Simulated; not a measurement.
# NiTe2 (P-3m1): one cell, many starting occupations (series 2), part 2 of 2

Aim: start the open shells of NiTe2 (P-3m1) from different occupation matrices at one fixed cell, and see in which states the SCF ends. Cell and atoms stay fixed.

DFT PBE without U, plane waves, PAW.

### 5 Random orbitals: fully mixed, one electron more

The COD entry's cell or inner coordinates are ideal or old and differ from later refinements, so a difference from it is no clean test against experiment.

Input file input.yaml:

```yaml
crystal:
  lattice:
    - [3.86099755, 0.0, 0.0]
    - [-1.93049878, 3.34372196, 0.0]
    - [0.0, 0.0, 5.29699907]
  atoms:
    - { symbol: Ni, position: [0.0, 0.0, 0.0], spin: 3.0 }
    - { symbol: Te, position: [0.3333333333, 0.6666666667, 0.25] }
    - { symbol: Te, position: [0.6666666667, 0.3333333333, 0.75] }
basis:
  ecutwfc: 420
  ecutrho_ratio: 4
kpoints:
  mp_grid: { grid: [6, 6, 4] }
hamiltonian:
  xc: pbe
  hubbard:
    sites:
      - { site: 0, l: d, u_eff: 0.0, starting_ns: [{ spin: up, occupation_matrix: s0up }, { spin: down, occupation_matrix: s0down }] }
    occupation_matrices:
      s0up:
        matrix:
          - [0.97, 0.0, 0.0, 0.0, 0.0]
          - [0.0, 0.97, 0.0, 0.0, 0.0]
          - [0.0, 0.0, 0.97, 0.0, 0.0]
          - [0.0, 0.0, 0.0, 0.97, 0.0]
          - [0.0, 0.0, 0.0, 0.0, 0.97]
      s0down:
        matrix:
          - [0.79997, -0.19313, 0.08518, 0.23771, 0.17765]
          - [-0.19313, 0.14634, 0.19156, 0.02418, -0.1717]
          - [0.08518, 0.19156, 0.60525, 0.25085, -0.32648]
          - [0.23771, 0.02418, 0.25085, 0.18026, -0.08092]
          - [0.17765, -0.1717, -0.32648, -0.08092, 0.26818]
    ns_hold: until_converged
scf:
  occupations: { method: gaussian, width: 0.05 }
  lower_state_search: "off"
  max_iter: 150
output:
  forces: true
  stress: true
  eigenvalues: true
  populations: true
  hubbard: { sites: [{ site: 0, l: d }] }
magnetization:
  spin_polarized: true
```

The typed matrices put 0.97 on the chosen orbitals and 0.02 on the others, and are held until the SCF converges, then released.

Command:

```sh
dft run input.yaml --threads 2 --pin off --max-ram 3072MiB --backend cpu --events-out ev --progress --plain --runs-dir out
```

The log of the run, cut to the lines that bear on the results:

```text
Warning: crystal.symmetry: narrowed to the stabiliser of the occupation matrices — unitary ops 12 → 2; lowered by the specified shell (site 0, l: d); largest admitted image defect 4.4e-16, smallest excluded 5.1e-1 — at a splitting's scale: the group the occupation matrices' own texture admits
Warning: RAYON_NUM_THREADS=2 ignored (pool sized by the plan → 2); use --threads N
Ni: projections on atomic orbitals take those of the free atom [Ne] 3s2 3p6 3d8 4s2, of charge +0.00 (hamiltonian.pseudopotentials.projection_atoms); the dataset's partial waves leave at most 1.6e-6 of an orbital's norm unspanned inside its sphere
Te: projections on atomic orbitals take those of the free atom [Kr] 4d10 5s2 5p4, of charge +0.00 (hamiltonian.pseudopotentials.projection_atoms); the dataset's partial waves leave at most 7.8e-6 of an orbital's norm unspanned inside its sphere
[...]
Pseudopotentials: kind: paw
Pseudopotential: Ni, paw, valence charge 18, recommended cutoff 420 eV (normal), Ni.paw
Pseudopotential: Te, paw, valence charge 16, recommended cutoff 420 eV (normal), Te.paw
Functional definition: PBE
[...]
Crystal: 3 atoms, lattice volume = 68.385 Å³
Basis set: ecut = 420 eV, 1325 PW (Γ), exchange–correlation on 54×54×72 points (8 copies of the dense FFT grid, shifted against one another)
[...]
WARN: the starting moments were not kept: the SCF closed with an absolute magnetisation of 2.7e-4 μB, where they sum to 3 μB in size (1 site). That is at most 0.1 of that sum. Measured as dr2_m measures the in/out step, that magnetisation stands 8.5e-8 eV from none, at or under the [...]
WARN: hamiltonian.hubbard: on 1 of 2 specified blocks the occupation matrix of this SCF's result fails the test of the specified filling. At site 0 ↓ (sites count from 0 in the list of atoms of the cell that this SCF solves) the least filled combination of the orbitals specified full has [...]
--- Forces (eV/Å), atoms counted from 1 ---
  atom   1  Ni     0.00000000     0.00000000     0.00000000
  atom   2  Te    -0.00000036    -0.00000042    -0.09662091
  atom   3  Te     0.00000036     0.00000042     0.09662091
[...]
--- Stress (GPa, compression-positive) ---
        1.123215       0.000002      -0.000002
        0.000002       1.123212      -0.000003
       -0.000002      -0.000003       0.018680
  P = ⅓ Tr σ = 0.7550 GPa (7.550 kbar)
--- Band table (eV; the first three rows and the last of 152) ---
[...]
Occupation matrices written to <dir>
--- Löwdin populations: 3 sites ---
  site symbol       q [e]    m [muB]
     0     Ni     17.5807     0.0002
     1     Te     16.0543     0.0000
     2     Te     16.0543     0.0000
  spilling = 0.006212 (of n_electrons = 50.000000)
--- Occupation matrices: 1 shell (run DFT+U table (all-electron-ortho-atomic); ε = 2.00e-2, provisional) ---
  Ni0 d_3D: site group D3d (-3m)
  Ni0 d_3D up     Tr n = 4.4310  λ = 0.771 0.771 0.961 0.964 0.964  [2× xz 0.33 Eg(1.00) | 3× z2 0.33 Eg(0.67)]
  Ni0 d_3D dn     Tr n = 4.4308  λ = 0.771 0.771 0.961 0.964 0.964  [2× yz 0.33 Eg(1.00) | 3× z2 0.33 Eg(0.67)]
  specified occupation → Ni0 d_3D up: matrix, ‖Δ‖_F = 0.2821, Tr Δ = +0.4190, displaced = 0.2095, d_λ = 0.2821; orbital distance = 0.0000
  specified occupation → Ni0 d_3D dn: matrix, ‖Δ‖_F = 1.5107, Tr Δ = -2.4308, displaced = 1.3762, d_λ = 1.4185; orbital distance = 1.2748
  Tr n, λ and their labels are of the run-group-symmetrised matrices; stabiliser: 24 of 24 elements of G0×{1,Θ} (closed), max defect 1.5e-4 at τ = 4.2e-3
```

Wall time 2 min (2 threads of Arm Neoverse N1, shared host); peak memory 0.61 GiB.

End state: no gap, pressure 0.8 GPa, no moment over 0.05 μB in any sphere, largest force component 0.10 eV/Å, 2 symmetry operations imposed. The program reports that the typed filling wasn't kept.

How the shells are filled (orbitals counted by the eigenvalues of the occupation matrices):

| shell | channel | electrons | over 0.8 | 0.2 to 0.8 | under 0.2 |
| --- | --- | --- | --- | --- | --- |
| Ni 3d (atom 1) | up | 4.43 | 3 | 2 | 0 |
| Ni 3d (atom 1) | down | 4.43 | 3 | 2 | 0 |

### 6 Random orbitals: drawn by pairs, second filling

Input file input.yaml:

```yaml
crystal:
  lattice:
    - [3.86099755, 0.0, 0.0]
    - [-1.93049878, 3.34372196, 0.0]
    - [0.0, 0.0, 5.29699907]
  atoms:
    - { symbol: Ni, position: [0.0, 0.0, 0.0], spin: 2.0 }
    - { symbol: Te, position: [0.3333333333, 0.6666666667, 0.25] }
    - { symbol: Te, position: [0.6666666667, 0.3333333333, 0.75] }
basis:
  ecutwfc: 420
  ecutrho_ratio: 4
kpoints:
  mp_grid: { grid: [6, 6, 4] }
hamiltonian:
  xc: pbe
  hubbard:
    sites:
      - { site: 0, l: d, u_eff: 0.0, starting_ns: [{ spin: up, occupation_matrix: s0up }, { spin: down, occupation_matrix: s0down }] }
    occupation_matrices:
      s0up:
        matrix:
          - [0.25587, 0.0, -0.41042, 0.0, 0.0]
          - [0.0, 0.97, 0.0, 0.0, 0.0]
          - [-0.41042, 0.0, 0.73413, 0.0, 0.0]
          - [0.0, 0.0, 0.0, 0.97, 0.0]
          - [0.0, 0.0, 0.0, 0.0, 0.97]
      s0down:
        matrix:
          - [0.02, 0.0, 0.0, 0.0, 0.0]
          - [0.0, 0.495, 0.0, 0.475, 0.0]
          - [0.0, 0.0, 0.73413, 0.0, -0.41042]
          - [0.0, 0.475, 0.0, 0.495, 0.0]
          - [0.0, 0.0, -0.41042, 0.0, 0.25587]
    ns_hold: { iters: 12 }
scf:
  occupations: { method: gaussian, width: 0.05 }
  lower_state_search: "off"
  max_iter: 150
output:
  forces: true
  stress: true
  eigenvalues: true
  populations: true
  hubbard: { sites: [{ site: 0, l: d }] }
magnetization:
  spin_polarized: true
```

The typed matrices put 0.97 on the chosen orbitals and 0.02 on the others, and are held for 12 cycles.

Command:

```sh
dft run input.yaml --threads 2 --pin off --max-ram 3072MiB --backend cpu --events-out ev --progress --plain --runs-dir out
```

The log of the run, cut to the lines that bear on the results:

```text
Warning: crystal.symmetry: narrowed to the stabiliser of the occupation matrices — unitary ops 12 → 2; lowered by the specified shell (site 0, l: d); largest admitted image defect 4.4e-16, smallest excluded 6.2e-1 — at a splitting's scale: the group the occupation matrices' own texture admits
Warning: RAYON_NUM_THREADS=2 ignored (pool sized by the plan → 2); use --threads N
Ni: projections on atomic orbitals take those of the free atom [Ne] 3s2 3p6 3d8 4s2, of charge +0.00 (hamiltonian.pseudopotentials.projection_atoms); the dataset's partial waves leave at most 1.6e-6 of an orbital's norm unspanned inside its sphere
Te: projections on atomic orbitals take those of the free atom [Kr] 4d10 5s2 5p4, of charge +0.00 (hamiltonian.pseudopotentials.projection_atoms); the dataset's partial waves leave at most 7.8e-6 of an orbital's norm unspanned inside its sphere
[...]
[... 4 set-up lines as earlier in the session ...]
[...]
Crystal: 3 atoms, lattice volume = 68.385 Å³
[...]
WARN: hamiltonian.hubbard: on 2 of 2 specified blocks the occupation matrix of this SCF's result fails the test of the specified filling. At site 0 ↑ (sites count from 0 in the list of atoms of the cell that this SCF solves) the least filled combination of the orbitals specified full has [...]
  atom   3  Te     0.00000001     0.00000001     0.09661926
[...]
--- Stress (GPa, compression-positive) ---
        1.123208       0.000000      -0.000000
        0.000000       1.123208      -0.000000
       -0.000000      -0.000000       0.018678
  P = ⅓ Tr σ = 0.7550 GPa (7.550 kbar)
--- Band table (eV; the first three rows and the last of 152) ---
[...]
Occupation matrices written to <dir>
--- Löwdin populations: 3 sites ---
  site symbol       q [e]    m [muB]
     0     Ni     17.5807     0.0002
     1     Te     16.0543     0.0001
     2     Te     16.0543     0.0001
  spilling = 0.006212 (of n_electrons = 50.000000)
--- Occupation matrices: 1 shell (run DFT+U table (all-electron-ortho-atomic); ε = 2.00e-2, provisional) ---
  Ni0 d_3D: site group D3d (-3m)
  Ni0 d_3D up     Tr n = 4.4310  λ = 0.771 0.771 0.961 0.964 0.964  [2× yz 0.33 Eg(1.00) | 3× z2 0.33 Eg(0.67)]
  Ni0 d_3D dn     Tr n = 4.4308  λ = 0.771 0.771 0.961 0.964 0.964  [2× yz 0.33 Eg(1.00) | 3× z2 0.33 Eg(0.67)]
  specified occupation → Ni0 d_3D up: matrix, ‖Δ‖_F = 0.9520, Tr Δ = -0.5310, displaced = 0.6492, d_λ = 0.7768; orbital distance = 1.1562
  specified occupation → Ni0 d_3D dn: matrix, ‖Δ‖_F = 1.5522, Tr Δ = -2.4308, displaced = 1.4537, d_λ = 1.4185; orbital distance = 1.4511
  Tr n, λ and their labels are of the run-group-symmetrised matrices; stabiliser: 24 of 24 elements of G0×{1,Θ} (closed), max defect 2.2e-4 at τ = 4.2e-3
```

Run time: 93 s. Hardware: 2 threads of Arm Neoverse N1, shared host; peak memory 0.61 GiB.

Result: no gap, pressure 0.8 GPa, no moment over 0.05 μB in any sphere, largest force component 0.10 eV/Å, 2 symmetry operations imposed. The program reports that the typed filling wasn't kept.

How the shells are filled (orbitals counted by the eigenvalues of the occupation matrices):

| shell | channel | electrons | over 0.8 | 0.2 to 0.8 | under 0.2 |
| --- | --- | --- | --- | --- | --- |
| Ni 3d (atom 1) | up | 4.43 | 3 | 2 | 0 |
| Ni 3d (atom 1) | down | 4.43 | 3 | 2 | 0 |

### 7 The states in order of energy

The summary covers parts 1 to 2.

Energies count from the lowest free state and have the smearing extrapolated to zero.

| start | energy (meV/atom) | gap (eV) | pressure (GPa) | largest moment (μB) | SCF cycles | time |
| --- | --- | --- | --- | --- | --- | --- |
| random orbitals: single harmonics, first filling | 0.0 | metal | 0.8 | 0.00 | 33 | 40 s |
| random orbitals: single harmonics, first filling (earlier series) | 0.0 | metal | 0.8 | 0.00 | 37 | 28 s |
| random orbitals: fully mixed, first filling | 0.0 | metal | 0.8 | 0.00 | 36 | 69 s |
| random orbitals: single harmonics, second filling | 0.0 | metal | 0.8 | 0.00 | 54 | 74 s |
| random orbitals: drawn by pairs, second filling | 0.0 | metal | 0.8 | 0.00 | 42 | 93 s |
| random orbitals: fully mixed, one electron more | 0.0 | metal | 0.8 | 0.00 | 49 | 2 min |

The 6 free runs end within about 1 meV/atom of each other. The lowest state found need not be the ground state, and the geometry wasn't relaxed for any of them.
